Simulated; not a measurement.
Runs of the program on Cu3O2. Symmetry: I4/mmm, No. 139, tetragonal system. The conventional cell has a = 4.046 Å, b = 4.046 Å, c = 7.347 Å, α = 90.00°, β = 90.00°, γ = 90.00°. Cu (site symmetry 4/mmm) has 4 O at 2.02 Å as nearest neighbours. Cu (site symmetry -4m2) has 2 O at 1.84 Å as nearest neighbours. Around O (site symmetry mmm) lie 4 Cu at 1.84 to 2.02 Å. The cell comes from a database or a generator and needn't be the stable form of this composition.

```csv
level,cutoff (eV),gap on the mesh (eV),pressure (GPa),relaxed volume (Å³/atom)
LDA,420,none,0.0,(b)
r2SCAN,500,none,0.0,11.59
BLYP,420,none,0.0,12.90
PBEsol,420,none,0.0,11.44
PBE,420,none,0.0,12.14
RPBE,420,none,0.0,(a)
revPBE,420,none,0.0,12.53
```

Alike in all rows: task relaxation of cell and atoms; potentials or basis built-in PAW; no spin polarisation; cell relaxed; k mesh 9 × 9 × 9; smearing fermi-dirac 0.05 eV.

**Question.** Fill in the values left out.

**Answer.** (a) 12.69; (b) 10.98.

Caveats: the plane-wave basis is chosen anew once the cell has moved, so the energies of steps on either side of that aren't comparable; an odd number of electrons without spin polarisation forces a metal; a magnetic or distorted state may lie lower; the run has no spin polarisation; semilocal functionals often make such compounds metallic where correlation or magnetic order opens a gap, which also shifts bond lengths; the PAW data sets come from PBE, with cores solved anew for the run's functional, which leaves a small shift of forces and pressure (some runs).

A gap of «none» marks a metal or a gap under the smearing width.

Wall-clock times with 5 atoms in the input: PBE cell relaxation, 45 s; PBEsol cell relaxation, 45 s; revPBE cell relaxation, 48 s; RPBE cell relaxation, 48 s; LDA cell relaxation, 58 s; BLYP cell relaxation, 62 s; r2SCAN cell relaxation, 81 s. They ran on 2 threads of Arm Neoverse V1. Each time covers all that its run computed. The hosts were shared, so the times are rough. The program was a development build.
